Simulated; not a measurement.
# C2H9AlClP: a spread of methods and bases, part 2 of 2

Gaussian basis; the settings change from run to run.

## (8) BLYP/6-31G*

This run has unrestricted orbitals, D3(BJ) dispersion.

Contents of in.yaml:

```yaml
crystal:
  periodic: [false, false, false]
  atoms:
    - {symbol: C, position_ang: [-1.761865, 1.021123, 0.207611]}
    - {symbol: Al, position_ang: [0.101371, 0.644001, -0.255635]}
    - {symbol: C, position_ang: [1.578050, 0.813501, 1.016861]}
    - {symbol: P, position_ang: [0.052501, -1.871926, -0.696556]}
    - {symbol: Cl, position_ang: [0.623757, 0.997906, -2.320531]}
    - {symbol: H, position_ang: [-2.054567, 0.558057, 1.155439]}
    - {symbol: H, position_ang: [-1.910513, 2.100453, 0.321225]}
    - {symbol: H, position_ang: [-2.460097, 0.684763, -0.563900]}
    - {symbol: H, position_ang: [2.506562, 0.376215, 0.639306]}
    - {symbol: H, position_ang: [1.349962, 0.346115, 1.980195]}
    - {symbol: H, position_ang: [1.783566, 1.870767, 1.216603]}
    - {symbol: H, position_ang: [-0.241098, -2.872291, 0.255924]}
    - {symbol: H, position_ang: [1.246594, -2.413126, -1.211557]}
    - {symbol: H, position_ang: [-0.827124, -2.284962, -1.716186]}
basis:
  gaussian: {orbitals: "6-31G*"}
magnetization: {spin_polarized: true, initial_magnetization: 0}
hamiltonian: {xc: {name: BLYP}, dispersion: d3bj}
```

The run is started by

```bash
dft run in.yaml --threads 4 --pin off --events-out ev --progress --plain --max-ram 11315MiB
```

Output:

```text
Functional definition: BLYP
  name "BLYP"
  cite "Becke, Phys. Rev. A 38, 3098 (1988) doi:10.1103/PhysRevA.38.3098"
  cite "Lee, Yang & Parr, Phys. Rev. B 37, 785 (1988) doi:10.1103/PhysRevB.37.785"
  parameter beta = 0.0042
  parameter a = 0.04918
  parameter b = 0.132
  parameter c = 0.2533
  parameter d = 0.349
  exchange = b88_x(beta = beta)
  correlation = lyp_c(a = a, b = b, c = c, d = d)
1383 factors; their error is unknown
mean field evaluation 1: about -30612.9602 eV, gradient 5.6e1 eV
mean field evaluation 2: about -30573.8662 eV, gradient 8.7e1 eV
mean field evaluation 4: about -30627.8270 eV, gradient 5.8e0 eV
mean field evaluation 8: about -30628.0280 eV, gradient 1.1e-1 eV
mean field evaluation 16: about -30627.9714 eV, gradient 2.1e-4 eV
mean field -30627.97140585 eV, -1125.5571887804 hartree, gradient 1.9e-5 eV, S^2 0.000000; 0 other end points of the search recorded, 0 dependent functions left out
reference -30627.97181834 eV, -1125.5572039390 hartree; 33, 33 occupied and 72, 72 virtual orbitals, 1383 factors
Total energy: -30628.72194901 eV, -1125.5847707329 hartree
```

Run time: 1.8 s. Hardware: 4 threads of Arm Neoverse V2, shared host; peak memory 0.53 GiB.

⟨S²⟩ 0.000.

## (9) wPBEh/x2c-TZVPPall

This run has unrestricted orbitals.

Edit in.yaml of step 8 so:

```diff
@@ -18,4 +18,5 @@
 basis:
-  gaussian: {orbitals: "6-31G*"}
+  gaussian: {orbitals: x2c-TZVPPall}
 magnetization: {spin_polarized: true, initial_magnetization: 0}
-hamiltonian: {xc: {name: BLYP}, dispersion: d3bj}
+hamiltonian: {xc: {name: wPBEh}}
+output: {forces: true}
```

Same command.

Output:

```text
Functional definition: wPBEh
  name "wPBEh"
  cite "Heyd, Scuseria & Ernzerhof, J. Chem. Phys. 118, 8207 (2003) doi:10.1063/1.1564060"
  cite "Krukau, Vydrov, Izmaylov & Scuseria, J. Chem. Phys. 125, 224106 (2006) doi:10.1063/1.2404663"
  cite "Heyd & Scuseria, J. Chem. Phys. 120, 7274 (2004) doi:10.1063/1.1668634"
  cite "Ernzerhof & Perdew, J. Chem. Phys. 109, 3313 (1998) doi:10.1063/1.476928"
  cite "Perdew, Burke & Ernzerhof, Phys. Rev. Lett. 77, 3865 (1996) doi:10.1103/PhysRevLett.77.3865"
  parent pbe
  parameter a = 0.25
  parameter omega = 0.11/bohr
  exchange = wpbe_x - a*pbe_x_sr(omega) + a*exact_x_sr(omega)
  correlation = pbe_c
1783 factors; their error is unknown
143 factors; integrals over basis functions are off by at most 6.4e-7 eV
mean field evaluation 1: about -30682.1090 eV, gradient 5.4e1 eV
mean field evaluation 2: about -30670.5810 eV, gradient 6.5e1 eV
mean field evaluation 4: about -30695.2502 eV, gradient 3.6e0 eV
mean field evaluation 8: about -30695.3141 eV, gradient 4.9e-2 eV
mean field evaluation 16: about -30695.3822 eV, gradient 1.5e-4 eV
mean field -30695.38216433 eV, -1128.0344884617 hartree, gradient 2.5e-5 eV, S^2 0.000000; 0 other end points of the search recorded, 0 dependent functions left out
the calculation of the forces begins
reference -30695.38221732 eV, -1128.0344904090 hartree; 33, 33 occupied and 281, 281 virtual orbitals, 1783 factors
Total energy: -30695.38221732 eV, -1128.0344904090 hartree
Relativity: scalar
Atom 0 at    -1.761865     1.021123     0.207611 Å, force    -0.030142     0.009954     0.007818 eV/Å
Atom 1 at     0.101371     0.644001    -0.255635 Å, force    -0.001119     0.041398     0.015700 eV/Å
Atom 2 at     1.578050     0.813501     1.016861 Å, force     0.024093     0.006376     0.020905 eV/Å
Atom 3 at     0.052501    -1.871926    -0.696556 Å, force    -0.000621    -0.058689    -0.012787 eV/Å
Atom 4 at     0.623757     0.997906    -2.320531 Å, force     0.007552     0.014073    -0.027460 eV/Å
Atom 5 at    -2.054567     0.558057     1.155439 Å, force     0.000068     0.018735    -0.028522 eV/Å
Atom 6 at    -1.910513     2.100453     0.321225 Å, force    -0.002317    -0.032227    -0.001148 eV/Å
Atom 7 at    -2.460097     0.684763    -0.563900 Å, force     0.013720     0.014427     0.029503 eV/Å
Atom 8 at     2.506562     0.376215     0.639306 Å, force    -0.023825     0.016828     0.020457 eV/Å
Atom 9 at     1.349962     0.346115     1.980195 Å, force     0.015133     0.017868    -0.024819 eV/Å
Atom 10 at     1.783566     1.870767     1.216603 Å, force    -0.001241    -0.032182    -0.000913 eV/Å
Atom 11 at    -0.241098    -2.872291     0.255924 Å, force     0.003500    -0.002825    -0.014790 eV/Å
Atom 12 at     1.246594    -2.413126    -1.211557 Å, force    -0.017129    -0.006035     0.004388 eV/Å
Atom 13 at    -0.827124    -2.284962    -1.716186 Å, force     0.012327    -0.007700     0.011667 eV/Å
Dipole moment:    -0.122069    -0.853619     0.285536 e Å
```

Wall time 11 s (4 threads of Arm Neoverse V2, shared host); peak memory 1.5 GiB.

Largest force 0.060 eV/Å, dipole 4.36 D, ⟨S²⟩ 0.000.

## (10) HSE06/STO-3G

Options: density fitting with def2-universal-jkfit, high accuracy.

Edit in.yaml of step 9 so:

```diff
@@ -18,5 +18,4 @@
 basis:
-  gaussian: {orbitals: x2c-TZVPPall}
-magnetization: {spin_polarized: true, initial_magnetization: 0}
-hamiltonian: {xc: {name: wPBEh}}
-output: {forces: true}
+  gaussian: {orbitals: STO-3G, fitting: {mean_field: def2-universal-jkfit}}
+hamiltonian: {xc: {name: HSE06}}
+accuracy: high
```

Same command.

Output:

```text
Functional definition: HSE06
  name "HSE06"
  cite "Heyd, Scuseria & Ernzerhof, J. Chem. Phys. 118, 8207 (2003) doi:10.1063/1.1564060"
  cite "Krukau, Vydrov, Izmaylov & Scuseria, J. Chem. Phys. 125, 224106 (2006) doi:10.1063/1.2404663"
  cite "Heyd & Scuseria, J. Chem. Phys. 120, 7274 (2004) doi:10.1063/1.1668634"
  cite "Ernzerhof & Perdew, J. Chem. Phys. 109, 3313 (1998) doi:10.1063/1.476928"
  cite "Perdew, Burke & Ernzerhof, Phys. Rev. Lett. 77, 3865 (1996) doi:10.1103/PhysRevLett.77.3865"
  parent pbe
  parameter a = 0.25
  parameter omega = 0.11/bohr
  # The whole range is PBE's own exchange, as in plane waves. The composition of these papers is wPBEh.
  exchange = pbe_x - a*pbe_x_sr(omega) + a*exact_x_sr(omega)
  correlation = pbe_c
696 factors; integrals over basis functions are off by at most 9.1e-3 eV
696 factors; integrals over basis functions are off by at most 2.4e-10 eV
mean field evaluation 1: about -30270.9423 eV, gradient 2.5e1 eV
mean field evaluation 2: about -30271.7413 eV, gradient 2.0e1 eV
mean field evaluation 4: about -30273.1428 eV, gradient 4.4e-1 eV
mean field evaluation 8: about -30273.1433 eV, gradient 1.6e-3 eV
mean field evaluation 16: about -30273.1433 eV, gradient 1.0e-8 eV
mean field -30273.14331514 eV, -1112.5174969580 hartree, gradient 1.0e-8 eV, S^2 0.000000; 0 other end points of the search recorded, 0 dependent functions left out
reference -30273.14331824 eV, -1112.5174970719 hartree; 33, 33 occupied and 13, 13 virtual orbitals, 696 factors
Total energy: -30273.14331824 eV, -1112.5174970719 hartree
```

Run time: 1.4 s. Hardware: 4 threads of Arm Neoverse V2, shared host; peak memory 0.53 GiB.

## (11) The runs in one table

```csv
level,charge,multiplicity,geometry,functions,energy (eV),time
B97/def2-mTZVP,0,3,shaken,131,-30621.852,66 s
BLYP/def2-TZVPP,0,1,relaxed,314,-30631.786,2.6 s
r2SCAN50/def2-SVP,0,1,relaxed,127,-30616.971,3.2 s
RPBE/aug-pcseg-2,0,1,scaled,449,-30629.108,6.5 s
CAM-B3LYP/x2c-TZVPPall,0,1,relaxed,314,-30706.892,9.5 s
r2SCAN/def2-TZVPP,0,1,scaled,314,-30626.854,4.4 s
BLYP/6-31G*,0,1,relaxed,105,-30628.722,1.8 s
wPBEh/x2c-TZVPPall,0,1,relaxed,314,-30695.382,11 s
HSE06/STO-3G,0,1,relaxed,46,-30273.143,1.4 s
```

## (12) Outcome

The summary covers parts 1 to 2.

```
                                         quantity                 value
                                             runs                     9
                                         quickest   HSE06/STO-3G, 1.4 s
                                          slowest  B97/def2-mTZVP, 66 s
spread of total energies, same state and geometry              433.7 eV
                  dipole, same state and geometry        4.36 to 4.72 D
```

Run time spans a factor of 47, from HSE06/STO-3G to B97/def2-mTZVP. The jobs differ in tasks and options as well as level. The totals spread over 434 eV; they can't be compared across methods or bases. Some of these runs are scalar-relativistic and others not, which shifts the totals of all-electron atoms past neon by several eV an atom and more; core potentials, where a basis has them, take the core out of the total altogether. At the PBE0-D4/def2-TZVP geometry and in the same state, the sound runs without point charges leave forces up to 0.27 eV/Å (r2SCAN50/def2-SVP), against 3.1 eV/Å where the atoms were moved.
